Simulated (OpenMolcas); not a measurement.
# Pa³⁺ among point charges: CASSCF levels and susceptibility

Aim: the splitting of the states of Pa³⁺ in the field of 7 point charges, its lowest levels with spin-orbit coupling and its magnetic susceptibility.

Program: OpenMolcas 26.06. Level of theory: state-averaged CASSCF, spin-orbit coupling by RASSI with atomic mean-field integrals. These are calculated values, not measurements, unless marked.

## Step 1: What is computed

| Item | Value |
| --- | --- |
| Species | Pa³⁺ (protactinium, Z = 91, 88 electrons) |
| Basis | ANO-RCC-VDZP [8s7p5d3f1g], 84 functions |
| Scalar Hamiltonian | DKH2, point nucleus |
| Inactive shells | 1s 2s 2p 3s 3p 3d 4s 4p 4d 4f 5s 5p 5d 6s 6p |
| Active space | 2 electrons in 7 orbitals (5f) |
| Some configurations of this space | 5f2 |
| Orbitals | optimised for the highest spin of each parity, averaged over all roots |

Outer shells as boxes (Hund's rule):

5f2
```
5f [↑ ][↑ ][  ][  ][  ][  ][  ]
```

The ion sits among 7 point charges of -1 e arranged as a pentagonal bipyramid (D5h), 2.21 Å from the ion.

Each step is its own input file, run in one work folder so that later steps find the files of earlier ones. Labels, J, g values, rates, χT and fits are worked out afterwards by a script from the matrices that RASSI stores.

## Step 2: One- and two-electron integrals

Contents of a.inp:

```
&GATEWAY
Coord
1

Pa 0.0 0.0 0.0
Basis=ANO-RCC-VDZP
Group=NoSym
NoMove
AngMom=0.0 0.0 0.0
AMFI
XField
7 Angstrom 0
2.210000 0.000000 0.000000 -1.000000
0.682928 2.101835 0.000000 -1.000000
-1.787928 1.299005 0.000000 -1.000000
-1.787928 -1.299005 0.000000 -1.000000
0.682928 -2.101835 0.000000 -1.000000
0.000000 0.000000 2.210000 -1.000000
0.000000 0.000000 -2.210000 -1.000000
&SEWARD
```

The log of the run:

```text
Basis set label: PA.ANO-RCC...8S7P5D3F1G.

      Electronic valence basis set:
      ------------------
      Associated Effective Charge  91.000000 au
      Associated Actual Charge     91.000000 au
      Nuclear Model: Point charge

      Shell  nPrim  nBasis  Cartesian Spherical Contaminant
         s      27       8        X
         p      24       7        X
         d      18       5                 X
         f      14       3                 X
         g       6       1                 X
                  Relativistic Douglas-Kroll-Hess integrals:
                    - DKH order of Hamiltonian: 2
                    - DKH order of Properties : 0
                  Atomic mean-field integrals
```

## Step 3: Reference wave functions, triplets, 21 roots

Contents of a.inp:

```
&RASSCF
FileOrb=start.orb
Symmetry=1
Spin=3
nActEl=2 0 0
Inactive=43
Ras2=7
CIRoot=21 21 1
SDav=21
CIMx=300
Iter=120 100
PrWF=0.3
OrbListing=Nothing
MaxOrb=0
>>> COPY $Project.JobIph JOB001
```

start.orb holds the contracted functions of the basis, ordered by shell, or the orbitals of the step before.

The log of the run:

```text
Wave function specifications:
      -----------------------------

      Number of closed shell electrons          86
      Number of electrons in active shells       2
      Max number of holes in RAS1 space          0
      Max nr of electrons in RAS3 space          0
      Number of inactive orbitals               43
      Number of active orbitals                  7
      Number of secondary orbitals              34
      Spin quantum number                      1.0
      State symmetry                             1
Orbital specifications:
      -----------------------

      Symmetry species                           1
                                                 a
      Frozen orbitals                            0
      Inactive orbitals                         43
      Active orbitals                            7
      RAS1 orbitals                              0
      RAS2 orbitals                              7
      RAS3 orbitals                              0
      Secondary orbitals                        34
      Deleted orbitals                           0
      Number of basis functions                 84
      Number of CSFs                            21
      Number of root(s) required                21
      Iter CI   SX   CI       RASSCF       Energy    max ROT     max BLB   max BLB  Level Ln srch  Step   QN
          iter iter root      energy       change     param      element    value   shift minimum  type update
 Nr of preliminary CI iterations:   1
      Total energies have been shifted. Add               -27000.00 au
        1   1    8    0  -181.49980945    0.00E+00  -4.11E-02   41  53 1  6.34E-02*  0.67   0.00    SX    NO
        2   1    8    0  -181.51120726   -1.14E-02* -2.06E-02   41  73 1 -1.89E-02*  0.70   0.00    SX    NO
        3   1    8    0  -181.51303993   -1.83E-03*  1.63E-02   41  53 1  9.28E-03*  0.70   0.00    SX    NO
        4   1    8    0  -181.51361968   -5.80E-04*  1.40E-02   41  53 1  4.35E-03*  0.70   0.00    SX    NO
        5   1    8    0  -181.51389952   -2.80E-04*  1.95E-02   41  53 1  2.31E-03*  0.70   2.50    LS   YES
        6   1    7    0  -181.51415514   -2.56E-04*  2.05E-02   50  63 1  1.83E-03*  0.70   2.14    LS   YES
        7   1    7    0  -181.51425623   -1.01E-04*  1.37E-02   41  73 1  4.00E-03*  0.70   1.08    QN   YES
        8   1    7    0  -181.51436402   -1.08E-04*  1.93E-02   41  53 1 -2.60E-03*  0.70   2.50    LS   YES
        9   1    7    0  -181.51444937   -8.53E-05* -1.52E-02   41  48 1  1.81E-03*  0.70   1.60    QN   YES
       10   1    7    0  -181.51449652   -4.72E-05*  1.01E-02   41  73 1 -1.09E-03*  0.69   1.49    QN   YES
       11   1    7    0  -181.51451806   -2.15E-05*  6.25E-03   41  73 1 -9.80E-04*  0.69   1.67    QN   YES
       12   1    6    0  -181.51452825   -1.02E-05* -2.70E-03   41  48 1 -4.87E-04*  0.69   1.33    QN   YES
       13   1    6    0  -181.51453024   -1.99E-06* -1.33E-03   43  47 1  3.44E-04*  0.69   1.35    QN   YES
       14   1    5    0  -181.51453066   -4.21E-07*  6.67E-04   43  47 1  1.53E-04*  0.69   1.38    QN   YES
       15   1    5    0  -181.51453077   -1.06E-07*  3.37E-04   43  58 1 -5.31E-05   0.69   1.41    QN   YES
       16   1    5    0  -181.51453080   -2.82E-08* -1.52E-04   41  56 1 -3.00E-05   0.69   1.36    QN   YES
       17   1    5    0  -181.51453080   -6.78E-09   7.32E-05   43  47 1 -2.53E-05   0.69   1.43    QN   YES
      Convergence after 17 iterations
       18   1    5    0  -181.51453081   -1.90E-09   7.32E-05   43  47 1 -1.22E-05   0.69   1.43    QN   YES
      Natural orbitals and occupation numbers for root  1
      sym 1:   0.023937   0.499576   0.476487  -0.000000   0.476487   0.499576   0.023937
      Natural orbitals and occupation numbers for root  2
      sym 1:  -0.000000   0.398980   0.398980   0.583249   0.583249   0.017770   0.017770
      Natural orbitals and occupation numbers for root  3
      sym 1:   0.017771   0.398979   0.583251   0.017771   0.398979   0.583251  -0.000000
::    RASSCF root number  1 Total energy: -27181.53978997
::    RASSCF root number  2 Total energy: -27181.53753364
::    RASSCF root number  3 Total energy: -27181.53753363
::    RASSCF root number  4 Total energy: -27181.53313587
::    RASSCF root number  5 Total energy: -27181.53313587
::    RASSCF root number  6 Total energy: -27181.53257902
::    RASSCF root number  7 Total energy: -27181.53226661
::    RASSCF root number  8 Total energy: -27181.53226661
::    RASSCF root number  9 Total energy: -27181.53204196
::    RASSCF root number 10 Total energy: -27181.52674960
::    RASSCF root number 11 Total energy: -27181.52674960
::    RASSCF root number 12 Total energy: -27181.51926671
::    RASSCF root number 13 Total energy: -27181.51464540
::    RASSCF root number 14 Total energy: -27181.51464540
::    RASSCF root number 15 Total energy: -27181.51230947
::    RASSCF root number 16 Total energy: -27181.51230947
::    RASSCF root number 17 Total energy: -27181.50989572
::    RASSCF root number 18 Total energy: -27181.50989572
::    RASSCF root number 19 Total energy: -27181.45079164
::    RASSCF root number 20 Total energy: -27181.45079161
::    RASSCF root number 21 Total energy: -27181.44681342
```

## Step 4: CASSCF: singlets, 28 roots

Contents of a.inp:

```
&RASSCF
FileOrb=start.orb
Symmetry=1
Spin=1
nActEl=2 0 0
Inactive=43
Ras2=7
CIRoot=28 28 1
SDav=28
CIMx=300
Iter=120 100
PrWF=0.3
OrbListing=Nothing
MaxOrb=0
CIOnly
>>> COPY $Project.JobIph JOB002
```

The log of the run:

```text
Wave function specifications:
      -----------------------------

      Number of closed shell electrons          86
      Number of electrons in active shells       2
      Max number of holes in RAS1 space          0
      Max nr of electrons in RAS3 space          0
      Number of inactive orbitals               43
      Number of active orbitals                  7
      Number of secondary orbitals              34
      Spin quantum number                      0.0
      State symmetry                             1
Orbital specifications:
      -----------------------

      Symmetry species                           1
                                                 a
      Frozen orbitals                            0
      Inactive orbitals                         43
      Active orbitals                            7
      RAS1 orbitals                              0
      RAS2 orbitals                              7
      RAS3 orbitals                              0
      Secondary orbitals                        34
      Deleted orbitals                           0
      Number of basis functions                 84
      Number of CSFs                            28
      Number of root(s) required                28
      Iter CI   SX   CI       RASSCF       Energy    max ROT     max BLB   max BLB  Level Ln srch  Step   QN
          iter iter root      energy       change     param      element    value   shift minimum  type update
 Nr of preliminary CI iterations:   1
        1   1    0    0-27181.47098768    0.00E+00   0.00E+00   46  71 1 -3.14E-03*  0.00   0.00    SX    NO
      Natural orbitals and occupation numbers for root  1
      sym 1:   0.087482   0.021692   0.021692   0.311326   0.735164   0.735164   0.087482
      Natural orbitals and occupation numbers for root  2
      sym 1:   0.177688   0.660421   0.177688   0.000000   0.161891   0.660421   0.161892
      Natural orbitals and occupation numbers for root  3
      sym 1:   0.161892   0.660421   0.177687  -0.000000   0.177687   0.660421   0.161892
::    RASSCF root number  1 Total energy: -27181.51502612
::    RASSCF root number  2 Total energy: -27181.51354328
::    RASSCF root number  3 Total energy: -27181.51354328
::    RASSCF root number  4 Total energy: -27181.51334036
::    RASSCF root number  5 Total energy: -27181.51334036
::    RASSCF root number  6 Total energy: -27181.51117413
::    RASSCF root number  7 Total energy: -27181.51117413
::    RASSCF root number  8 Total energy: -27181.50835682
::    RASSCF root number  9 Total energy: -27181.50835682
::    RASSCF root number 10 Total energy: -27181.47356879
::    RASSCF root number 11 Total energy: -27181.47356877
::    RASSCF root number 12 Total energy: -27181.46772677
::    RASSCF root number 13 Total energy: -27181.46772677
::    RASSCF root number 14 Total energy: -27181.46229230
::    RASSCF root number 15 Total energy: -27181.45865174
::    RASSCF root number 16 Total energy: -27181.45865174
::    RASSCF root number 17 Total energy: -27181.45836961
::    RASSCF root number 18 Total energy: -27181.45836961
::    RASSCF root number 19 Total energy: -27181.45694455
::    RASSCF root number 20 Total energy: -27181.45651713
::    RASSCF root number 21 Total energy: -27181.45651713
::    RASSCF root number 22 Total energy: -27181.45502240
::    RASSCF root number 23 Total energy: -27181.45299115
::    RASSCF root number 24 Total energy: -27181.45299112
::    RASSCF root number 25 Total energy: -27181.44787868
::    RASSCF root number 26 Total energy: -27181.44151052
::    RASSCF root number 27 Total energy: -27181.44151052
::    RASSCF root number 28 Total energy: -27181.33899042
```

CIOnly: the orbitals of an earlier block are kept, and only the CI is solved.

[end of part 1 of 2]

Time and hardware: the OpenMolcas run behind this needed 19 s of wall time on one thread (processor not recorded).
